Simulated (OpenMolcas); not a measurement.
# Rb: CASSCF and CASPT2 terms and fine-structure levels

Wanted: the level scheme of Rb from active-space wave functions, then second-order correlation under several settings.

Method: state-averaged CASSCF and CASPT2, spin-orbit coupling by RASSI with atomic mean-field integrals. Code: OpenMolcas 26.06.

6 further runs of the same task are left out: 6 set aside as unsound or not needed.

## Step 1: The atom as given

* Species: Rb (rubidium, Z = 37, 37 electrons)
* Basis: ANO-RCC-VDZP [6s5p2d], 31 functions
* Scalar Hamiltonian: X2C, point nucleus
* Inactive shells: 1s 2s 2p 3s 3p 3d 4s 4p
* Active space: 1 electron in 4 orbitals (5s 5p)
* Some configurations of this space: 5p, 5s
* Orbitals: optimised for the highest spin of each parity, averaged over the low roots

The outer shells:

5p
```
5p [↑ ][  ][  ]
```

5s
```
5s [↑ ]
```

Each step is its own input file, run in one work folder so that later steps find the files of earlier ones. Labels, J, g values, rates, χT and fits are worked out afterwards by a script from the matrices that RASSI stores.

## Step 2: One- and two-electron integrals

Contents of a.inp:

```
&GATEWAY
Coord
1

Rb 0.0 0.0 0.0
Basis=ANO-RCC-VDZP
Group=XYZ
NoMove
AngMom=0.0 0.0 0.0
AMFI
RX2C
&SEWARD
```

Command:

```sh
$ OMP_NUM_THREADS=1 MOLCAS_MEM=2252 MOLCAS_PROJECT=a pymolcas a.inp > a.log
```

What it wrote:

```text
Basis set label: RB.ANO-RCC...6S5P2D.

      Electronic valence basis set:
      ------------------
      Associated Effective Charge  37.000000 au
      Associated Actual Charge     37.000000 au
      Nuclear Model: Point charge

      Shell  nPrim  nBasis  Cartesian Spherical Contaminant
         s      23       6        X
         p      19       5        X
         d      11       2                 X
RX2C
                  Relativistic X2C integrals
                  Atomic mean-field integrals
```

## Step 3: Reference wave functions, doublets of even parity, 1 root

Contents of a.inp:

```
&RASSCF
FileOrb=start.orb
Symmetry=1
Spin=2
nActEl=1 0 0
Inactive=9 9
Ras2=1 3
CIRoot=1 1 1
SDav=1
CIMx=300
Iter=120 100
PrWF=0.3
OrbListing=Nothing
MaxOrb=0
Atom
>>> COPY $Project.JobIph JOB001
```

Command:

```sh
$ OMP_NUM_THREADS=1 MOLCAS_MEM=2252 MOLCAS_PROJECT=a pymolcas a.inp > a.log
```

start.orb holds the contracted functions of the basis, ordered by shell, or the orbitals of the step before.

What it wrote:

```text
Wave function specifications:
      -----------------------------

      Number of closed shell electrons          36
      Number of electrons in active shells       1
      Max number of holes in RAS1 space          0
      Max nr of electrons in RAS3 space          0
      Number of inactive orbitals               18
      Number of active orbitals                  4
      Number of secondary orbitals               9
      Spin quantum number                      0.5
      State symmetry                             1
Orbital specifications:
      -----------------------

      Symmetry species                           1   2
                                                ag  au
      Frozen orbitals                            0   0
      Inactive orbitals                          9   9
      Active orbitals                            1   3
      RAS1 orbitals                              0   0
      RAS2 orbitals                              1   3
      RAS3 orbitals                              0   0
      Secondary orbitals                         6   3
      Deleted orbitals                           0   0
      Number of basis functions                 16  15
      Number of CSFs                             1
      Number of root(s) required                 1
      Iter CI   SX   CI       RASSCF       Energy    max ROT     max BLB   max BLB  Level Ln srch  Step   QN
          iter iter root      energy       change     param      element    value   shift minimum  type update
 Nr of preliminary CI iterations:   1
 ###############################################################################
 ###############################################################################
 ###                                                                         ###
 ###                                                                         ###
 ###    WARNING: Problems in orbital optimization.                           ###
 ###                                                                         ###
 ###                                                                         ###
 ###############################################################################
 ###############################################################################
  Warning: In symmetry  2, orbital p=  10 has diagonal density matrix element D(p,p) close to zero. D(p,p)=  0.000000E+00
  Warning: In symmetry  2, orbital p=  11 has diagonal density matrix element D(p,p) close to zero. D(p,p)=  0.000000E+00
        ...
  Warning: In symmetry  2, orbital p=  10 has diagonal density matrix element D(p,p) close to zero. D(p,p)=  0.000000E+00
  Warning: In symmetry  2, orbital p=  11 has diagonal density matrix element D(p,p) close to zero. D(p,p)=  0.000000E+00
  Warning: In symmetry  2, orbital p=  12 has diagonal density matrix element D(p,p) close to zero. D(p,p)=  0.000000E+00
        4   1    2    1  -979.07245058   -7.28E-12  -1.18E-06   10  11 1  1.16E-06   0.50   0.00    SX    NO
      Convergence after  4 iterations
        5   1    2    1  -979.07245058   -1.36E-12  -1.18E-06   10  11 1  6.89E-07   0.50   0.00    SX    NO
      Natural orbitals and occupation numbers for root  1
      sym 1:   1.000000
      sym 2:   0.000000   0.000000   0.000000
::    RASSCF root number  1 Total energy:  -2979.07245058
```

The warning on the orbital optimisation comes with active orbitals that are nearly full or empty in all roots, whose rotations are then almost redundant.

## Step 4: CASSCF: doublets of odd parity, 3 roots

Contents of a.inp:

```
&RASSCF
FileOrb=start.orb
Symmetry=2
Spin=2
nActEl=1 0 0
Inactive=9 9
Ras2=1 3
CIRoot=3 3 1
SDav=3
CIMx=300
Iter=120 100
PrWF=0.3
OrbListing=Nothing
MaxOrb=0
Atom
>>> COPY $Project.JobIph JOB002
```

What it wrote:

```text
Wave function specifications:
      -----------------------------

      Number of closed shell electrons          36
      Number of electrons in active shells       1
      Max number of holes in RAS1 space          0
      Max nr of electrons in RAS3 space          0
      Number of inactive orbitals               18
      Number of active orbitals                  4
      Number of secondary orbitals               9
      Spin quantum number                      0.5
      State symmetry                             2
Orbital specifications:
      -----------------------

      Symmetry species                           1   2
                                                ag  au
      Frozen orbitals                            0   0
      Inactive orbitals                          9   9
      Active orbitals                            1   3
      RAS1 orbitals                              0   0
      RAS2 orbitals                              1   3
      RAS3 orbitals                              0   0
      Secondary orbitals                         6   3
      Deleted orbitals                           0   0
      Number of basis functions                 16  15
      Number of CSFs                             3
      Number of root(s) required                 3
      Iter CI   SX   CI       RASSCF       Energy    max ROT     max BLB   max BLB  Level Ln srch  Step   QN
          iter iter root      energy       change     param      element    value   shift minimum  type update
 Nr of preliminary CI iterations:   1
 ###############################################################################
 ###############################################################################
 ###                                                                         ###
 ###                                                                         ###
 ###    WARNING: Problems in orbital optimization.                           ###
 ###                                                                         ###
 ###                                                                         ###
 ###############################################################################
 ###############################################################################
  Warning: In symmetry  1, orbital p=  10 has diagonal density matrix element D(p,p) close to zero. D(p,p)=  0.000000E+00
      Total energies have been shifted. Add                -2000.00 au
        ...
 ###############################################################################
 ###############################################################################
  Warning: In symmetry  1, orbital p=  10 has diagonal density matrix element D(p,p) close to zero. D(p,p)=  0.000000E+00
        4   1    2    0  -979.02309773   -2.27E-12  -5.64E-08    9  10 2  5.89E-08   0.50   0.00    SX    NO
      Convergence after  4 iterations
        5   1    2    0  -979.02309773    2.27E-12  -5.64E-08    9  10 2  2.64E-08   0.50   0.00    SX    NO
      Natural orbitals and occupation numbers for root  1
      sym 1:   0.000000
      sym 2:   1.000000   0.000000   0.000000
      Natural orbitals and occupation numbers for root  2
      sym 1:   0.000000
      sym 2:   0.000000   0.000000   1.000000
      Natural orbitals and occupation numbers for root  3
      sym 1:   0.000000
      sym 2:  -0.000000   1.000000   0.000000
::    RASSCF root number  1 Total energy:  -2979.02309773
::    RASSCF root number  2 Total energy:  -2979.02309773
::    RASSCF root number  3 Total energy:  -2979.02309773
```

The warning on the orbital optimisation comes with active orbitals that are nearly full or empty in all roots, whose rotations are then almost redundant.

## Step 5: RASSI: spin-orbit coupling between the states

Contents of a.inp:

```
&RASSI
NrOfJobIphs=2 1 3
1
1 2 3
IphNames
JOB001
JOB002
EJob
SpinOrbit
DIPRint=1.0
SOCoupling=1000.0
Subsets=2
MEES
Property=10
'ANGMOM' 1 'ANGMOM' 2 'ANGMOM' 3 'MLTPL  1' 1 'MLTPL  1' 2 'MLTPL  1' 3
'AMFI' 1 'AMFI' 2 'AMFI' 3 'MLTPL  2' 6
SOProperty=3
'ANGMOM' 1 'ANGMOM' 2 'ANGMOM' 3
```

What it wrote:

```text
SPIN-FREE ENERGIES:
  (Shifted by EMIN (a.u.) =      -2979.0724505791)

 SF State       Relative EMIN(au)   Rel lowest level(eV)    D:o, cm**(-1)      L_eff

     1             0.0000000000        0.0000000000              0.0000         0.0
     2             0.0493528452        1.3429593339          10831.6975         1.0
     3             0.0493528452        1.3429593339          10831.6975         1.0
     4             0.0493528452        1.3429593339          10831.6975         1.0
     Dipole printing threshold changed to   1.00000000E+00

++ Dipole transition strengths (spin-free states):
   -----------------------------------------------
     for osc. strength at least  1.00000000E+00

  ( Max oscillator strength is only   0.37372715017498692      )
--
Eigenvalues of complex Hamiltonian:
   -----------------------------------
  (Shifted by EMIN (a.u.) =      -2979.0724505791)

 SO State       Relative EMIN(au)   Rel lowest level(eV)    D:o, cm**(-1)     J-value

     1             0.0000000000        0.0000000000              0.0000         0.4
     2             0.0000000000        0.0000000000              0.0000         0.4
     3             0.0489281479        1.3314027297          10738.4872         0.4
     4             0.0489281479        1.3314027297          10738.4872         0.4
     5             0.0495651939        1.3487376359          10878.3027         1.0
     6             0.0495651939        1.3487376359          10878.3027         1.0
     7             0.0495651939        1.3487376359          10878.3027         1.3
     8             0.0495651939        1.3487376359          10878.3027         1.3
Weights of the five most important spin-orbit-free states for each spin-orbit state.

 SO State  Total energy (au)           Spin-free states, spin, and weights
 -------------------------------------------------------------------------------------------------------
    1         0.000000       1 0.5  1.0000    4 0.5  0.0000    3 0.5  0.0000    2 0.5  0.0000
    2         0.000000       1 0.5  1.0000    4 0.5  0.0000    3 0.5  0.0000    2 0.5  0.0000
    3         0.048928       3 0.5  0.3333    2 0.5  0.3333    4 0.5  0.3333    1 0.5  0.0000
    4         0.048928       3 0.5  0.3333    2 0.5  0.3333    4 0.5  0.3333    1 0.5  0.0000
    5         0.049565       4 0.5  0.6667    3 0.5  0.1667    2 0.5  0.1667    1 0.5  0.0000
    6         0.049565       4 0.5  0.6667    3 0.5  0.1667    2 0.5  0.1667    1 0.5  0.0000
    7         0.049565       3 0.5  0.5000    2 0.5  0.5000    4 0.5  0.0000    1 0.5  0.0000
    8         0.049565       3 0.5  0.5000    2 0.5  0.5000    4 0.5  0.0000    1 0.5  0.0000
 -------------------------------------------------------------------------------------------------------
```

Time for these steps: 7.4 s (1 thread of Arm Neoverse V1, shared host).

Spin-free terms, from the roots grouped by L:

```tsv
configuration	term	E (eV)
5s	²S	0.0000
5p	²P°	1.3430
```

Fine-structure levels, from the RASSI matrices grouped by J:

| Configuration | Term | J | E (eV) | Leading % |
| --- | --- | --- | --- | --- |
| 5s | ²S | 1/2 | 0.0000 | 100 |
| 5p | ²P° | 1/2 | 1.3314 | 100 |
| 5p | ²P° | 3/2 | 1.3487 | 100 |

Orbitals of the lowest block:

```tsv
shell	space	energy (hartree)	mean occupation	⟨r²⟩ (bohr²)
1s	inactive	-561.7470	2.000	0.00217
2s	inactive	-77.4640	2.000	0.0370
2p	inactive	-68.4820	6.000	0.0294
3s	inactive	-12.5540	2.000	0.295
3p	inactive	-9.5781	6.000	0.311
3d	inactive	-4.6394	10.000	0.334
4s	inactive	-1.5649	2.000	2.47
4p	inactive	-0.8071	6.000	3.45
5s	RAS2		1.000	34.8
5p	RAS2		0.000	64.3
```

The strongest lines between these levels (CASSCF energies, vacuum wavelengths; moments from the reference wave functions; branching within the model space):

```tsv
upper	lower	type	λ (nm)	A (s-1)	branching %
5p ²P°_3/2	5s ²S_1/2	E1	919.3	2.96e+07	100.0
5p ²P°_1/2	5s ²S_1/2	E1	931.2	2.85e+07	100.0
5p ²P°_3/2	5p ²P°_1/2	M1	71520	2.47e-05	0.0
```

No electric-quadrupole rates were computed, so the branching of forbidden lines counts M1 decays alone.

(Part 1 of 2 ends here.)
